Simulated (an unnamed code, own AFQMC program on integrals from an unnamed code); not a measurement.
# The antimony atom (quartet): quantum Monte Carlo beside coupled cluster, def2-TZVP

Aim: compute the antimony atom (quartet) with auxiliary-field quantum Monte Carlo on the same integrals as coupled cluster, and set the energies side by side.

The runs use the unnamed code, Gaussian basis, and an in-house AFQMC program on its integrals; all values are calculated; def2-TZVP, frozen cores.

To be run: Full CI; PBE (unrestricted); r2SCAN (unrestricted); PBE0 (unrestricted); B3LYP (unrestricted); wB97M-V (unrestricted); CCSD(T) on UHF; B2PLYP (unrestricted); Full CI; Full CI (sextet); CCSDT(Q) on UHF; CCSDTQ on UHF; Phaseless AFQMC, CISD trial on UHF; Phaseless AFQMC, single-determinant trial on UHF.

1 further run of the same task is left out (it didn't finish).

## Step 1: The atom

A free atom, in its lowest state of this spin that the program finds. No spin-orbit coupling is included. Elements past krypton take def2 core potentials.

1 atom, charge 0, spin multiplicity 4.

## Step 2: Full CI

The input, in.yaml:

```yaml
crystal:
  periodic: [false, false, false]
  atoms:
    - {symbol: Sb, position_ang: [0.000000, 0.000000, 0.000000]}
basis:
  gaussian: {orbitals: def2-TZVP}
magnetization: {spin_polarized: false, initial_magnetization: 3}
correlation: {method: fci, electrons: outside_noble_gas}
```

Launch:

```bash
$ dft run in.yaml --threads 1 --pin off --events-out ev --progress --plain --max-ram 24576MiB --backend cuda --devices 0, --max-vram 18GiB
```

Log:

```text
Functional definition: HF
  name "HF"
  cite "Fock, Z. Phys. 61, 126 (1930) doi:10.1007/BF01340294"
  parent pbe
  exchange = exact_x
  correlation = 0
464 factors; integrals over basis functions are off by at most 3.0e-8 eV
mean field evaluation 1: about -6510.7468 eV, gradient 3.5e0 eV
mean field evaluation 2: about -6510.7469 eV, gradient 3.5e0 eV
mean field evaluation 4: about -6511.0151 eV, gradient 4.7e-1 eV
mean field evaluation 8: about -6511.0159 eV, gradient 1.6e-4 eV
mean field -6511.01594353 eV, -239.2754225995 hartree, gradient 1.3e-6 eV, S^2 3.750000; 0 other end points of the search recorded, 0 dependent functions left out
mean field evaluation 16: about -6511.0663 eV, gradient 6.5e-2 eV
9 core orbitals not correlated: weight in the atoms' cores, before any rotation towards them, 1.000 or more for the frozen orbitals, at most 0.000 for the correlated occupied ones
reference -6511.01594353 eV, -239.2754225995 hartree; 4, 1 occupied and 37, 40 virtual orbitals, 464 factors
state -6513.10348039 eV, -239.3521381642 hartree
Total energy: -6513.10348039 eV, -239.3521381642 hartree
```

Wall time 9.5 s (1 × NVIDIA H100 80GB HBM3 with 1 thread of AMD EPYC 7R13 (Zen 3), shared host); peak host memory 1.5 GiB.

From the report: 519,938 determinants, symmetry Au.

## Step 3: PBE (unrestricted)

The input, in.yaml:

```yaml
crystal:
  periodic: [false, false, false]
  atoms:
    - {symbol: Sb, position_ang: [0.000000, 0.000000, 0.000000]}
basis:
  gaussian: {orbitals: def2-TZVP}
magnetization: {spin_polarized: true, initial_magnetization: 3}
hamiltonian: {xc: {name: PBE}}
output: {orbitals: {seedname: orbitals}}
```

Launch:

```bash
$ dft run in.yaml --threads 1 --pin off --events-out ev --progress --plain --max-ram 8192MiB --backend cpu
```

Log:

```text
Functional definition: PBE
  name "PBE"
  cite "Perdew, Burke & Ernzerhof, Phys. Rev. Lett. 77, 3865 (1996) doi:10.1103/PhysRevLett.77.3865"
  parent pbe
  parameter kappa = 0.804
  parameter beta = 0.06672455060314922
  exchange = pbe_x(kappa = kappa, mu = beta*pi^2/3)
  correlation = pbe_c(beta = beta)
374 factors; their error is unknown
mean field evaluation 1: about -6536.3120 eV, gradient 2.5e0 eV
mean field evaluation 2: about -6536.3608 eV, gradient 1.9e0 eV
mean field evaluation 4: about -6536.3802 eV, gradient 1.3e-2 eV
mean field evaluation 8: about -6536.3770 eV, gradient 2.5e-5 eV
mean field -6536.37700015 eV, -240.2074242400 hartree, gradient 2.5e-5 eV, S^2 3.750741; 0 other end points of the search recorded, 0 dependent functions left out
reference -6536.37702716 eV, -240.2074252325 hartree; 13, 10 occupied and 37, 40 virtual orbitals, 374 factors
Total energy: -6536.37702716 eV, -240.2074252325 hartree
```

It took 0.87 s on 1 thread of AMD EPYC 7R13 (Zen 3), shared host; peak memory 1.5 GiB.

From the report: ⟨S²⟩ of the determinant 3.751 (pure quartet: 3.75).

## Step 4: r2SCAN (unrestricted)

Edit in.yaml of step 3 so:

```diff
@@ -7,3 +7,2 @@
 magnetization: {spin_polarized: true, initial_magnetization: 3}
-hamiltonian: {xc: {name: PBE}}
-output: {orbitals: {seedname: orbitals}}
+hamiltonian: {xc: {name: r2SCAN}}
```

Same command.

Log:

```text
Functional definition: r2SCAN
  name "r2SCAN"
  cite "Furness, Kaplan, Ning, Perdew & Sun, J. Phys. Chem. Lett. 11, 8208 (2020) doi:10.1021/acs.jpclett.0c02405"
  cite "Furness, Kaplan, Ning, Perdew & Sun, J. Phys. Chem. Lett. 11, 9248 (2020) doi:10.1021/acs.jpclett.0c03077"
  parent r2scan
  parameter k0 = 0.174
  parameter k1 = 0.065
  parameter a1 = 4.9479
  exchange = r2scan_x(k0 = k0, k1 = k1, a1 = a1)
  correlation = r2scan_c
374 factors; their error is unknown
mean field evaluation 1: about -6539.1057 eV, gradient 3.0e0 eV
mean field evaluation 2: about -6539.1561 eV, gradient 2.4e0 eV
mean field evaluation 4: about -6539.1744 eV, gradient 5.6e-2 eV
mean field evaluation 8: about -6539.1725 eV, gradient 2.2e-4 eV
mean field -6539.17253613 eV, -240.3101582923 hartree, gradient 1.9e-5 eV, S^2 3.751673; 0 other end points of the search recorded, 0 dependent functions left out
reference -6539.17254736 eV, -240.3101587051 hartree; 13, 10 occupied and 37, 40 virtual orbitals, 374 factors
Total energy: -6539.17254736 eV, -240.3101587051 hartree
```

Wall time 1.4 s (1 thread of AMD EPYC 7R13 (Zen 3), shared host); peak memory 1.5 GiB.

From the report: ⟨S²⟩ of the determinant 3.752 (pure quartet: 3.75).

## Step 5: PBE0 (unrestricted)

Edit in.yaml of step 4 so:

```diff
@@ -7,2 +7,3 @@
 magnetization: {spin_polarized: true, initial_magnetization: 3}
-hamiltonian: {xc: {name: r2SCAN}}
+hamiltonian: {xc: {name: PBE0}}
+output: {orbitals: {seedname: orbitals}}
```

The command is unchanged.

Log:

```text
Functional definition: PBE0
  name "PBE0"
  cite "Adamo & Barone, J. Chem. Phys. 110, 6158 (1999) doi:10.1063/1.478522"
  cite "Perdew, Burke & Ernzerhof, Phys. Rev. Lett. 77, 3865 (1996) doi:10.1103/PhysRevLett.77.3865"
  parent pbe
  parameter a = 0.25
  parameter kappa = 0.804
  parameter beta = 0.06672455060314922
  exchange = (1 - a)*pbe_x(kappa = kappa, mu = beta*pi^2/3) + a*exact_x
  correlation = pbe_c(beta = beta)
404 factors; their error is unknown
mean field evaluation 1: about -6536.5623 eV, gradient 2.1e0 eV
mean field evaluation 2: about -6536.5920 eV, gradient 1.4e0 eV
mean field evaluation 4: about -6536.5979 eV, gradient 2.8e-2 eV
mean field evaluation 8: about -6536.7961 eV, gradient 7.7e-4 eV
mean field -6536.79614785 eV, -240.2228276338 hartree, gradient 6.1e-5 eV, S^2 3.751018; 0 other end points of the search recorded, 0 dependent functions left out
reference -6536.79616814 eV, -240.2228283795 hartree; 13, 10 occupied and 37, 40 virtual orbitals, 404 factors
Total energy: -6536.79616814 eV, -240.2228283795 hartree
```

Wall time 0.64 s (1 thread of AMD EPYC 7R13 (Zen 3), shared host); peak memory 1.5 GiB.

From the report: ⟨S²⟩ of the determinant 3.751 (pure quartet: 3.75).

## Step 6: B3LYP (unrestricted)

Edit in.yaml of step 5 so:

```diff
@@ -7,3 +7,2 @@
 magnetization: {spin_polarized: true, initial_magnetization: 3}
-hamiltonian: {xc: {name: PBE0}}
-output: {orbitals: {seedname: orbitals}}
+hamiltonian: {xc: {name: B3LYP}}
```

Launched as before.

Log:

```text
Functional definition: B3LYP
  name "B3LYP"
  cite "Stephens, Devlin, Chabalowski & Frisch, J. Phys. Chem. 98, 11623 (1994) doi:10.1021/j100096a001"
  cite "Becke, Phys. Rev. A 38, 3098 (1988) doi:10.1103/PhysRevA.38.3098"
  cite "Lee, Yang & Parr, Phys. Rev. B 37, 785 (1988) doi:10.1103/PhysRevB.37.785"
  cite "Vosko, Wilk & Nusair, Can. J. Phys. 58, 1200 (1980) doi:10.1139/p80-159"
  parameter a0 = 0.2
  parameter ax = 0.72
  parameter ac = 0.81
  exchange = (1 - a0 - ax)*slater_x + ax*b88_x + a0*exact_x
  correlation = (1 - ac)*vwn_rpa_c + ac*lyp_c
399 factors; their error is unknown
mean field evaluation 1: about -6538.5228 eV, gradient 2.3e0 eV
mean field evaluation 2: about -6538.5587 eV, gradient 1.6e0 eV
mean field evaluation 4: about -6538.5678 eV, gradient 2.2e-2 eV
mean field evaluation 8: about -6538.7269 eV, gradient 8.8e-4 eV
mean field -6538.72686133 eV, -240.2937800456 hartree, gradient 4.5e-5 eV, S^2 3.750538; 0 other end points of the search recorded, 0 dependent functions left out
reference -6538.72700445 eV, -240.2937853054 hartree; 13, 10 occupied and 37, 40 virtual orbitals, 399 factors
Total energy: -6538.72700445 eV, -240.2937853054 hartree
```

Run time: 0.67 s. Hardware: 1 thread of AMD EPYC 7R13 (Zen 3), shared host; peak memory 1.5 GiB.

From the report: ⟨S²⟩ of the determinant 3.751 (pure quartet: 3.75).

## Step 7: wB97M-V (unrestricted)

Edit in.yaml of step 6 so:

```diff
@@ -7,2 +7,3 @@
 magnetization: {spin_polarized: true, initial_magnetization: 3}
-hamiltonian: {xc: {name: B3LYP}}
+hamiltonian: {xc: {name: wB97M-V}}
+output: {orbitals: {seedname: orbitals}}
```

Launched as before.

Log, cut to the lines that bear on the results:

```text
Functional definition: wB97M-V
  name "wB97M-V"
  cite "Mardirossian & Head-Gordon, J. Chem. Phys. 144, 214110 (2016) doi:10.1063/1.4952647"
  cite "Becke, J. Chem. Phys. 107, 8554 (1997) doi:10.1063/1.475007"
  cite "Vydrov & Van Voorhis, J. Chem. Phys. 133, 244103 (2010) doi:10.1063/1.3521275"
  # Of w^i u^j: cxij and so on, Table III.
[...]
  gx(w, u) = 1 - cx + cx01*u + cx10*w
  gss(w, u) = css00 + css04*u^4 + css10*w + css20*w^2 + css43*w^4*u^3
  gos(w, u) = cos00 + cos10*w + (cos20 + cos21*u)*w^2 + (cos60 + cos61*u)*w^6
[...]
      + integral(e_c_pw_mod_opposite_spin*gos(b97_w_opposite, b97_u_opposite)) + vv10(b, c)
384 factors; their error is unknown
82 factors; integrals over basis functions are off by at most 1.8e-4 eV
[...]
mean field -6535.61220052 eV, -240.1793183722 hartree, gradient 5.1e-5 eV, S^2 3.751139; 0 other end points of the search recorded, 0 dependent functions left out
reference -6535.61222607 eV, -240.1793193109 hartree; 13, 10 occupied and 37, 40 virtual orbitals, 384 factors
Total energy: -6535.61222607 eV, -240.1793193109 hartree
```

Run time: 2.7 s. Hardware: 1 thread of AMD EPYC 7R13 (Zen 3), shared host; peak memory 1.5 GiB.

From the report: ⟨S²⟩ of the determinant 3.751 (pure quartet: 3.75).

## Step 8: CCSD(T) on UHF

Edit in.yaml of step 7 so:

```diff
@@ -7,3 +7,2 @@
 magnetization: {spin_polarized: true, initial_magnetization: 3}
-hamiltonian: {xc: {name: wB97M-V}}
-output: {orbitals: {seedname: orbitals}}
+correlation: {method: ccsd_t, electrons: outside_noble_gas, hamiltonian_folder: ham}
```

Launch:

```bash
$ dft run in.yaml --threads 1 --pin off --events-out ev --progress --plain --max-ram 24576MiB --backend cuda --devices 0, --max-vram 18GiB
```

Log, cut to the lines that bear on the results:

```text
Functional definition: HF
  name "HF"
  cite "Fock, Z. Phys. 61, 126 (1930) doi:10.1007/BF01340294"
  parent pbe
[...]
315 factors; integrals over basis functions are off by at most 1.1e-4 eV
[...]
mean field -6511.06629301 eV, -239.2772729087 hartree, gradient 2.9e-6 eV, S^2 3.752411; 0 other end points of the search recorded, 0 dependent functions left out
9 core orbitals not correlated: weight in the atoms' cores, before any rotation towards them, 1.000 or more for the frozen orbitals, at most 0.000 for the correlated occupied ones
reference -6511.06629301 eV, -239.2772729087 hartree; 4, 1 occupied and 37, 40 virtual orbitals, 315 factors
second order -1.64252099 eV of doubles, -0.00000000 eV of singles
cycle   1  -1.91377105 eV  change   -2.7e-1 eV  update   3.9e-2
[...]
cycle   7  -1.98598485 eV  change    3.5e-6 eV  update   1.9e-6
perturbative correction -0.06614183 eV, -0.0024306673 hartree
Total energy: -6513.11841968 eV, -239.3526871730 hartree
```

Wall time 6.5 s (1 × NVIDIA H100 80GB HBM3 with 1 thread of AMD EPYC 7R13 (Zen 3), shared host); peak host memory 1.5 GiB.

From the report: ⟨S²⟩ of the determinant 3.752 (pure quartet: 3.75); correlation -2.0521 eV; T1 0.003; largest double amplitude 0.05.

This run also writes the integrals to the folder ham.

## Step 9: B2PLYP (unrestricted)

The input, in.yaml:

```yaml
crystal:
  periodic: [false, false, false]
  atoms:
    - {symbol: Sb, position_ang: [0.000000, 0.000000, 0.000000]}
basis:
  gaussian: {orbitals: def2-TZVP}
magnetization: {spin_polarized: true, initial_magnetization: 3}
hamiltonian: {xc: {name: B2PLYP}}
correlation: {electrons: outside_noble_gas}
```

Launch:

```bash
$ dft run in.yaml --threads 1 --pin off --events-out ev --progress --plain --max-ram 8192MiB --backend cpu
```

Log, cut to the lines that bear on the results:

```text
Functional definition: B2PLYP
  name "B2PLYP"
  cite "Grimme, J. Chem. Phys. 124, 034108 (2006) doi:10.1063/1.2148954"
  cite "Becke, Phys. Rev. A 38, 3098 (1988) doi:10.1103/PhysRevA.38.3098"
  cite "Lee, Yang & Parr, Phys. Rev. B 37, 785 (1988) doi:10.1103/PhysRevB.37.785"
[...]
315 factors; integrals over basis functions are off by at most 1.1e-4 eV
[...]
mean field -6528.50620334 eV, -239.9181777923 hartree, gradient 2.7e-7 eV, S^2 3.751015; 0 other end points of the search recorded, 0 dependent functions left out
9 core orbitals not correlated: weight in the atoms' cores, before any rotation towards them, 1.000 or more for the frozen orbitals, at most 0.000 for the correlated occupied ones
reference -6528.50629273 eV, -239.9181810773 hartree; 4, 1 occupied and 37, 40 virtual orbitals, 315 factors
second order -2.01874831 eV of doubles, -0.00000000 eV of singles
Total energy: -6529.05135477 eV, -239.9382117380 hartree
```

It took 1 s on 1 thread of AMD EPYC 7R13 (Zen 3), shared host; peak memory 1.5 GiB.

From the report: ⟨S²⟩ of the determinant 3.751 (pure quartet: 3.75).

## Step 10: Full CI

The input, in.yaml:

```yaml
hamiltonian:
  integrals:
    folder: ../ham
correlation: {method: fci}
```

Launch:

```bash
$ dft run in.yaml --threads 1 --pin off --events-out ev --progress --plain --max-ram 24576MiB --backend cuda --devices 0, --max-vram 18GiB
```

Log:

```text
Functional definition: HF
  name "HF"
  cite "Fock, Z. Phys. 61, 126 (1930) doi:10.1007/BF01340294"
  parent pbe
  exchange = exact_x
  correlation = 0
reference -6511.06629301 eV, -239.2772729087 hartree; 4, 1 occupied and 37, 40 virtual orbitals, 315 factors
state -6513.13517503 eV, -239.3533029209 hartree
Total energy: -6513.13517503 eV, -239.3533029209 hartree
```

Run time: 24 s. Hardware: 1 × NVIDIA H100 80GB HBM3 with 1 thread of AMD EPYC 7R13 (Zen 3), shared host; peak host memory 1.5 GiB.

From the report: 519,938 determinants.

## Step 11: Full CI (sextet)

The input, in.yaml:

```yaml
crystal:
  periodic: [false, false, false]
  atoms:
    - {symbol: Sb, position_ang: [0.000000, 0.000000, 0.000000]}
basis:
  gaussian: {orbitals: def2-TZVP}
magnetization: {spin_polarized: false, initial_magnetization: 5}
correlation: {method: fci, electrons: outside_noble_gas}
```

Launched as before.

Log, cut to the lines that bear on the results:

```text
Functional definition: HF
  name "HF"
  cite "Fock, Z. Phys. 61, 126 (1930) doi:10.1007/BF01340294"
  parent pbe
[...]
464 factors; integrals over basis functions are off by at most 3.0e-8 eV
[...]
mean field -6498.38607753 eV, -238.8112835848 hartree, gradient 2.7e-6 eV, S^2 8.750000; 16 other end points of the search recorded, 0 dependent functions left out
[...]
determinant -6498.38607753 eV, -238.8112835848 hartree, with singles and doubles -6499.05733236 eV, -238.8359517450 hartree
determinant -6498.05922715 eV, -238.7992720550 hartree, with singles and doubles -6498.72360216 eV, -238.8236873863 hartree
determinant -6498.38607753 eV, -238.8112835848 hartree, with singles and doubles -6499.06144355 eV, -238.8361028283 hartree
determinant -6498.05922715 eV, -238.7992720550 hartree, with singles and doubles -6498.72759946 eV, -238.8238342844 hartree
9 core orbitals not correlated: weight in the atoms' cores, before any rotation towards them, 1.000 or more for the frozen orbitals, at most 0.000 for the correlated occupied ones
reference -6498.38607753 eV, -238.8112835848 hartree; 5, 0 occupied and 36, 41 virtual orbitals, 464 factors
state -6499.07409451 eV, -238.8365677425 hartree
Total energy: -6499.07409451 eV, -238.8365677425 hartree
```

Wall time 24 s (1 × NVIDIA H100 80GB HBM3 with 1 thread of AMD EPYC 7R13 (Zen 3), shared host); peak host memory 1.5 GiB.

From the report: 93,950 determinants, symmetry B2g.

## Step 12: CCSDT(Q) on UHF

The input, in.yaml:

```yaml
crystal:
  periodic: [false, false, false]
  atoms:
    - {symbol: Sb, position_ang: [0.000000, 0.000000, 0.000000]}
basis:
  gaussian: {orbitals: def2-TZVP}
magnetization: {spin_polarized: true, initial_magnetization: 3}
correlation: {method: ccsdt_q, electrons: outside_noble_gas}
```

Launched as before.

Log, cut to the lines that bear on the results:

```text
Functional definition: HF
  name "HF"
  cite "Fock, Z. Phys. 61, 126 (1930) doi:10.1007/BF01340294"
  parent pbe
[...]
464 factors; integrals over basis functions are off by at most 3.0e-8 eV
[...]
mean field -6511.06629029 eV, -239.2772728089 hartree, gradient 2.9e-6 eV, S^2 3.752411; 0 other end points of the search recorded, 0 dependent functions left out
9 core orbitals not correlated: weight in the atoms' cores, before any rotation towards them, 1.000 or more for the frozen orbitals, at most 0.000 for the correlated occupied ones
reference -6511.06629029 eV, -239.2772728089 hartree; 4, 1 occupied and 37, 40 virtual orbitals, 464 factors
second order -1.64252844 eV of doubles, -0.00000000 eV of singles
cycle   1  -1.91377395 eV  change   -2.7e-1 eV  update   4.5e-2
[...]
cycle  10  -2.06693475 eV  change   -1.5e-8 eV  update   7.5e-8
perturbative correction -0.00166221 eV, -0.0000610852 hartree
Total energy: -6513.13488725 eV, -239.3532923451 hartree
```

It took 16 s on 1 × NVIDIA H100 80GB HBM3 with 1 thread of AMD EPYC 7R13 (Zen 3), shared host; peak host memory 1.5 GiB.

From the report: ⟨S²⟩ of the determinant 3.752 (pure quartet: 3.75); correlation -2.0686 eV; T1 0.004; largest double amplitude 0.05.

## Step 13: CCSDTQ on UHF

Edit in.yaml of step 12 so:

```diff
@@ -7,2 +7,2 @@
 magnetization: {spin_polarized: true, initial_magnetization: 3}
-correlation: {method: ccsdt_q, electrons: outside_noble_gas}
+correlation: {method: ccsdtq, electrons: outside_noble_gas}
```

The command is unchanged.

Log, cut to the lines that bear on the results:

```text
Functional definition: HF
  name "HF"
  cite "Fock, Z. Phys. 61, 126 (1930) doi:10.1007/BF01340294"
  parent pbe
[...]
464 factors; integrals over basis functions are off by at most 3.0e-8 eV
[...]
mean field -6511.06629029 eV, -239.2772728089 hartree, gradient 2.9e-6 eV, S^2 3.752411; 0 other end points of the search recorded, 0 dependent functions left out
9 core orbitals not correlated: weight in the atoms' cores, before any rotation towards them, 1.000 or more for the frozen orbitals, at most 0.000 for the correlated occupied ones
reference -6511.06629029 eV, -239.2772728089 hartree; 4, 1 occupied and 37, 40 virtual orbitals, 464 factors
second order -1.64252844 eV of doubles, -0.00000000 eV of singles
cycle   1  -1.91377395 eV  change   -2.7e-1 eV  update   4.5e-2
[...]
cycle   9  -2.06885951 eV  change    3.1e-7 eV  update   4.1e-7
Total energy: -6513.13514980 eV, -239.3533019935 hartree
```

Run time: 17 s. Hardware: 1 × NVIDIA H100 80GB HBM3 with 1 thread of AMD EPYC 7R13 (Zen 3), shared host; peak host memory 1.5 GiB.

From the report: ⟨S²⟩ of the determinant 3.752 (pure quartet: 3.75); correlation -2.0689 eV; T1 0.004; largest double amplitude 0.05.

[end of part 1 of 2]
